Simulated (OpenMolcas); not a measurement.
# Eu³⁺ among point charges: CASSCF levels and susceptibility

How does a field of 7 point charges split the states of Eu³⁺, and what χT follows?

Program: OpenMolcas 26.06. Level of theory: state-averaged CASSCF, spin-orbit coupling by RASSI with atomic mean-field integrals. These are calculated values, not measurements, unless marked.

### Step 1. What is computed

```
Species                           : Eu³⁺ (europium, Z = 63, 60 electrons)
Basis                             : ANO-RCC-VDZP [7s6p4d2f1g], 68 functions
Scalar Hamiltonian                : DKH2, point nucleus
Inactive shells                   : 1s 2s 2p 3s 3p 3d 4s 4p 4d 5s 5p
Active space                      : 6 electrons in 7 orbitals (4f)
Some configurations of this space : 4f6
Orbitals                          : optimised for the highest spin of each parity, averaged over all roots
```

Outer shells as boxes (Hund's rule):

4f6
```
4f [↑ ][↑ ][↑ ][↑ ][↑ ][↑ ][  ]
```

The ion sits among 7 point charges of -0.5 e arranged as a pentagonal bipyramid (D5h), 2.39 Å from the ion, with the axial distance 2.462 Å.

Each step is its own input file, run in one work folder so that later steps find the files of earlier ones. Labels, J, g values, rates, χT and fits are worked out afterwards by a script from the matrices that RASSI stores.

### Step 2. One- and two-electron integrals

a.inp

```
&GATEWAY
Coord
1

Eu 0.0 0.0 0.0
Basis=ANO-RCC-VDZP
Group=NoSym
NoMove
AngMom=0.0 0.0 0.0
AMFI
XField
7 Angstrom 0
2.390000 0.000000 0.000000 -0.500000
0.738551 2.273025 0.000000 -0.500000
-1.933551 1.404807 0.000000 -0.500000
-1.933551 -1.404807 0.000000 -0.500000
0.738551 -2.273025 0.000000 -0.500000
0.000000 0.000000 2.461700 -0.500000
0.000000 0.000000 -2.461700 -0.500000
&SEWARD
```

Launch:

```bash
$ OMP_NUM_THREADS=1 MOLCAS_MEM=2252 MOLCAS_PROJECT=a pymolcas a.inp > a.log
```

The log of the run:

```text
Basis set label: EU.ANO-RCC...7S6P4D2F1G.

      Electronic valence basis set:
      ------------------
      Associated Effective Charge  63.000000 au
      Associated Actual Charge     63.000000 au
      Nuclear Model: Point charge

      Shell  nPrim  nBasis  Cartesian Spherical Contaminant
         s      25       7        X
         p      22       6        X
         d      15       4                 X
         f      11       2                 X
         g       4       1                 X
                  Relativistic Douglas-Kroll-Hess integrals:
                    - DKH order of Hamiltonian: 2
                    - DKH order of Properties : 0
                  Atomic mean-field integrals
```

### Step 3. Reference wave functions, septets, 7 roots

a.inp

```
&RASSCF
FileOrb=start.orb
Symmetry=1
Spin=7
nActEl=6 0 0
Inactive=27
Ras2=7
CIRoot=7 7 1
SDav=7
CIMx=300
Iter=120 100
PrWF=0.3
OrbListing=Nothing
MaxOrb=0
>>> COPY $Project.JobIph JOB001
```

start.orb holds the contracted functions of the basis, ordered by shell, or the orbitals of the step before.

The log of the run, shortened:

```text
[...]
      Number of active orbitals                  7
[...]
      Spin quantum number                      3.0
[...]
      Active orbitals                            7
[...]
      Number of CSFs                             7
      Number of root(s) required                 7
[...]
      Convergence after  8 iterations
[...]
      Natural orbitals and occupation numbers for root  1
      sym 1:   1.000000   1.000000   1.000000   1.000000   1.000000   1.000000   0.000000
      Natural orbitals and occupation numbers for root  2
      sym 1:  -0.000000   1.000000   1.000000   1.000000   1.000000   1.000000   1.000000
      Natural orbitals and occupation numbers for root  3
      sym 1:   1.000000   1.000000   1.000000   0.000000   1.000000   1.000000   1.000000
::    RASSCF root number  1 Total energy: -10835.83345380
::    RASSCF root number  2 Total energy: -10835.83345380
::    RASSCF root number  3 Total energy: -10835.83243129
::    RASSCF root number  4 Total energy: -10835.83232694
::    RASSCF root number  5 Total energy: -10835.83232694
::    RASSCF root number  6 Total energy: -10835.83231843
::    RASSCF root number  7 Total energy: -10835.83231843
```

### Step 4. Reference wave functions, quintets, 140 roots

a.inp

```
&RASSCF
FileOrb=start.orb
Symmetry=1
Spin=5
nActEl=6 0 0
Inactive=27
Ras2=7
CIRoot=140 140 1
SDav=140
CIMx=300
Iter=120 100
PrWF=0.3
OrbListing=Nothing
MaxOrb=0
CIOnly
>>> COPY $Project.JobIph JOB002
```

Launch:

```bash
$ OMP_NUM_THREADS=1 MOLCAS_MEM=2252 MOLCAS_PROJECT=a pymolcas a.inp > a.log
```

The log of the run, shortened:

```text
[...]
      Number of active orbitals                  7
[...]
      Spin quantum number                      2.0
[...]
      Active orbitals                            7
[...]
      Number of CSFs                           140
      Number of root(s) required               140
[...]
      Natural orbitals and occupation numbers for root  1
      sym 1:   0.773741   0.906875   0.906875   0.824545   0.890260   0.923963   0.773742
      Natural orbitals and occupation numbers for root  2
      sym 1:   0.773742   0.824545   0.906875   0.890260   0.906875   0.923963   0.773741
      Natural orbitals and occupation numbers for root  3
      sym 1:   0.924372   0.883430   0.819607   0.910766   0.780566   0.772735   0.908524
::    RASSCF root number  1 Total energy: -10835.72216590
::    RASSCF root number  2 Total energy: -10835.72216590
::    RASSCF root number  3 Total energy: -10835.72204791
[...]
::    RASSCF root number 27 Total energy: -10835.70024541
::    RASSCF root number 28 Total energy: -10835.70021424
::    RASSCF root number 29 Total energy: -10835.70021424
::    RASSCF root number 30 Total energy: -10835.70017095
```

CIOnly: the orbitals of an earlier block are kept, and only the CI is solved.

### Step 5. Reference wave functions, triplets, 162 roots

a.inp

```
&RASSCF
FileOrb=start.orb
Symmetry=1
Spin=3
nActEl=6 0 0
Inactive=27
Ras2=7
CIRoot=162 162 1
SDav=588
CIMx=300
Iter=120 100
PrWF=0.3
OrbListing=Nothing
MaxOrb=0
CIOnly
>>> COPY $Project.JobIph JOB003
```

The log of the run, shortened:

```text
[...]
      Number of active orbitals                  7
[...]
      Spin quantum number                      1.0
[...]
      Active orbitals                            7
[...]
      Number of CSFs                           588
      Number of root(s) required               162
[...]
      Natural orbitals and occupation numbers for root  1
      sym 1:   0.857237   0.859947   0.855676   0.859947   0.855676   0.854279   0.857237
      Natural orbitals and occupation numbers for root  2
      sym 1:   0.848473   0.864607   0.857858   0.855088   0.860825   0.864950   0.848199
      Natural orbitals and occupation numbers for root  3
      sym 1:   0.848199   0.857858   0.864607   0.864950   0.860825   0.855088   0.848473
::    RASSCF root number  1 Total energy: -10835.62864984
::    RASSCF root number  2 Total energy: -10835.62864324
::    RASSCF root number  3 Total energy: -10835.62864324
[...]
::    RASSCF root number 27 Total energy: -10835.61895395
::    RASSCF root number 28 Total energy: -10835.61895395
::    RASSCF root number 29 Total energy: -10835.61893924
::    RASSCF root number 30 Total energy: -10835.61893921
```

CIOnly: the orbitals of an earlier block are kept, and only the CI is solved.

### Step 6. RASSI: spin-orbit coupling between the states

a.inp

```
&RASSI
NrOfJobIphs=3 7 77 3
1 2 3 4 5 6 7
1 2 3 4 5 6 7 8 9 10 11 12 13 14 15 16 17 18 19 20 21 22 23 24 25 26 27
28 29 30 31 32 33 34 35 36 37 38 39 40 41 42 43 44 45 46 47 48 49 50 51
52 53 54 55 56 57 58 59 60 61 62 63 64 65 66 67 68 69 70 71 72 73 74 75
76 77
1 2 3
IphNames
JOB001
JOB002
JOB003
EJob
SpinOrbit
DIPRint=1.0
SOCoupling=1000.0
Subsets=2
Property=9
'ANGMOM' 1 'ANGMOM' 2 'ANGMOM' 3 'MLTPL  1' 1 'MLTPL  1' 2 'MLTPL  1' 3
'AMFI' 1 'AMFI' 2 'AMFI' 3
SOProperty=3
'ANGMOM' 1 'ANGMOM' 2 'ANGMOM' 3
```

The log of the run, shortened:

```text
SPIN-FREE ENERGIES:
  (Shifted by EMIN (a.u.) =     -10835.8334537958)
 SF State       Relative EMIN(au)   Rel lowest level(eV)    D:o, cm**(-1)      L_eff
     1             0.0000000000        0.0000000000              0.0000         3.0
     2             0.0000000000        0.0000000000              0.0000         3.0
     3             0.0010225086        0.0278238766            224.4147         3.0
     4             0.0011268552        0.0306632911            247.3161         3.0
     5             0.0011268552        0.0306632911            247.3161         3.0
     6             0.0011353676        0.0308949271            249.1844         3.0
     7             0.0011353676        0.0308949271            249.1844         3.0
     8             0.1112878981        3.0282979794          24424.8704         2.0
     9             0.1112878981        3.0282979794          24424.8704         2.0
    10             0.1114058852        3.0315085718          24450.7656         2.0
[...]
Eigenvalues of complex Hamiltonian:
   -----------------------------------
  (Shifted by EMIN (a.u.) =     -10835.8334537958)
 SO State       Relative EMIN(au)   Rel lowest level(eV)    D:o, cm**(-1)     J-value
     1            -0.0171748810        0.0000000000              0.0000         0.1
     2            -0.0158630276        0.0356973482            287.9185         1.0
     3            -0.0152563437        0.0522060593            421.0703         0.6
     4            -0.0152563436        0.0522060624            421.0703         0.6
     5            -0.0126911141        0.1220095121            984.0731         2.0
     6            -0.0123989286        0.1299602849           1048.2004         1.8
     7            -0.0123989287        0.1299602823           1048.2004         1.8
     8            -0.0122064838        0.1351969740           1090.4371         1.0
     9            -0.0122064838        0.1351969742           1090.4371         1.0
    10            -0.0084331741        0.2378739612           1918.5829         2.4
    11            -0.0084331741        0.2378739612           1918.5829         2.4
[...]
```

These steps: 56 s of run time, 1 thread of Arm Neoverse V2, shared host.

States without spin-orbit coupling:

| state | degeneracy | E (cm-1) | free-ion L (%) |
| --- | --- | --- | --- |
| septet | 2 | 0 | F (100) |
| septet | 1 | 224 | F (100) |
| septet | 2 | 247 | F (100) |
| septet | 2 | 249 | F (100) |
| quintet | 2 | 24425 | D (100) |
| quintet | 2 | 24451 | D (100) |
| quintet | 1 | 24491 | D (100) |
| quintet | 2 | 27880 | L (100) |
| quintet | 2 | 27886 | L (100) |
| quintet | 2 | 27900 | L (100) |
| quintet | 2 | 27931 | L (100) |
| quintet | 2 | 27934 | L (100) |
| quintet | 2 | 27961 | L (100) |
| quintet | 2 | 27982 | L (100) |
| quintet | 1 | 27989 | L (100) |
| quintet | 2 | 28047 | L (100) |
| quintet | 2 | 29127 | G (100) |
| quintet | 2 | 29230 | G (100) |
| quintet | 1 | 29236 | G (100) |
| quintet | 2 | 29243 | G (100) |
| quintet | 2 | 29252 | G (100) |
| quintet | 2 | 33663 | H (100) |
| quintet | 1 | 33697 | H (100) |
| quintet | 2 | 33712 | H (100) |

With spin-orbit coupling:

```tsv
E (cm-1)	Degeneracy	2S+1	J	abs mJ (%)	g
0.0	1	7	0.07	0 (100)	
287.9	1	7	1.02	0 (100)	
421.1	2	7	1.01	1 (100)	0.00 0.00 2.55
984.1	1	7	1.99	0 (100)	
1048	2	7	2.01	1 (100)	0.00 0.00 2.90
1090	2	7	2.01	2 (100)	0.00 0.00 5.71
1919	2	7	3.01	2 (100)	0.00 0.00 5.86
1929	2	7	2.99	1 (100)	0.00 0.00 3.26
1935	1	7	2.99	0 (100)	
1961	2	7	3.01	3 (100)	0.00 0.00 8.74
2922	2	7	4.00	3 (100)	0.00 0.00 8.97
2954	2	7	4.00	2 (100)	0.00 0.00 6.20
2959	2	7	4.01	4 (100)	0.00 0.00 11.73
2989	2	7	4.00	1 (100)	0.00 0.00 3.18
3002	1	7	4.00	0 (100)	
4030	2	7	5.01	5 (100)	0.00 0.00 14.78
4046	2	7	5.00	4 (100)	0.00 0.00 12.08
4082	2	7	4.99	3 (100)	0.00 0.00 9.17
4121	2	7	5.00	2 (100)	0.00 0.00 6.18
4150	2	7	5.00	1 (100)	0.00 0.00 3.11
4161	1	7	5.00	0 (100)	
5156	2	7	6.00	6 (100)	0.00 0.00 17.96
5289	2	7	5.99	5 (100)	0.00 0.00 15.16
5351	2	7	6.00	4 (100)	0.00 0.00 12.14
```

The table of states holds 24 of 48 computed; the rest, higher up, is left out. Principal g values are given for doublets only; a zero marks a field direction without first-order Zeeman splitting.

Powder χT (cm³ K/mol): 0.01 at 2 K, 0.03 at 5 K, 0.06 at 10 K, 0.12 at 20 K, 0.29 at 50 K, 0.57 at 100 K, 0.83 at 150 K, 1.03 at 200 K, 1.19 at 250 K, 1.31 at 300 K.

### Step 7. Summary of results

| quantity | value |
| --- | --- |
| method | CASSCF |
| spin-free ground state | septet, 2-fold in its orbital part |
| first state of the same spin within the active space | septet at 224 cm⁻¹ |
| lowest level | 1-fold |
| next level | 287.9 cm⁻¹ |
| χT at 300 K | 1.31 cm³ K/mol |
| effective moment at 300 K | 3.24 μB |

**Reading.** The spin-free ground state (septet) comes to 100 % from free-ion F terms and keeps the highest spin of the shell. The quintets, triplets rest on orbitals optimised for another spin in at least one step, which raises them against the optimised states. Not all states of the active space went into the spin-orbit step. High states of lower spin are left out of the spin-orbit mixing, and CASSCF puts spin-flip levels too high. Point charges carry no covalency, so the field is a model and not that of real ligands.
